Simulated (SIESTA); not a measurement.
**TiTeS under changes of volume**

One of the cells (24.461 Å³/atom); the others are scaled copies at fixed shape and fractional positions:

```
CELL_PARAMETERS angstrom
3.60350 0.00000 0.00000
-1.80175 3.12072 0.00000
0.00000 0.00000 6.52559
ATOMIC_POSITIONS crystal
Te 0.00000 0.00000 0.74701
Ti 0.33333 0.66667 0.03327
S 0.66667 0.33333 0.21972
```

The cell comes from a database or a generator and needn't be the stable form of this composition.

| Quantity | Value |
| --- | --- |
| Program | SIESTA 5.4.2 |
| Functional | LDA |
| Potentials or basis | PseudoDojo 0.4 standard (LDA files) |
| Basis | DZP (energy shift 0.003 Ry; two zetas on semicore shells) |
| Grid cutoff | 800 Ry |
| Energy shift | 0.003 Ry |
| k mesh | 9 × 9 × 4 |
| Occupations | fermi-dirac, width 0.05 eV |
| Spin | no spin polarisation |

```tsv
volume (Å³/atom)	energy over the lowest point (meV/atom)	pressure (GPa)	largest force (eV/Å)
22.994	0.39	1.1	0.718
23.483	0.00	-0.8	0.481
23.972	4.85	-2.4	0.278
24.461	14.37	-3.8	0.274
24.950	28.14	-5.1	0.398
25.440	45.68	-6.3	0.569
25.929	?	?	?
```

Problem. What does the run at 25.929 Å³/atom give?

Solution. Energy over the lowest point 66.61 meV/atom; pressure -7.4 GPa; largest force 0.727 eV/Å.

Worked out: A Birch-Murnaghan fit of order 3 (a polynomial in V^(-2/3)) to the other rows has its minimum at 23.27 Å³/atom with B0 = V·E''(V) = 86 GPa and B' = 4.2 at fixed shape and positions, which overstates the stiffness. It gives 66.58 meV/atom at 25.929 Å³/atom, against the run's 66.61, and -dE/dV = -7.4 GPa, against -7.4.

Energies are extrapolated to zero smearing.

Caveats: the basis of atomic orbitals isn't converged, which shifts pressures, moduli and gaps.

Cost: 7 timed runs behind this (LDA single point; inputs of 3 atoms) needed 41 to 46 s of wall time each (median 42 s), on one thread of AMD EPYC 9R45 (Zen 5). Launch command of the longest: `siesta TiTeS.fdf > TiTeS.out 2>&1`. The hosts were shared, so the times are rough.
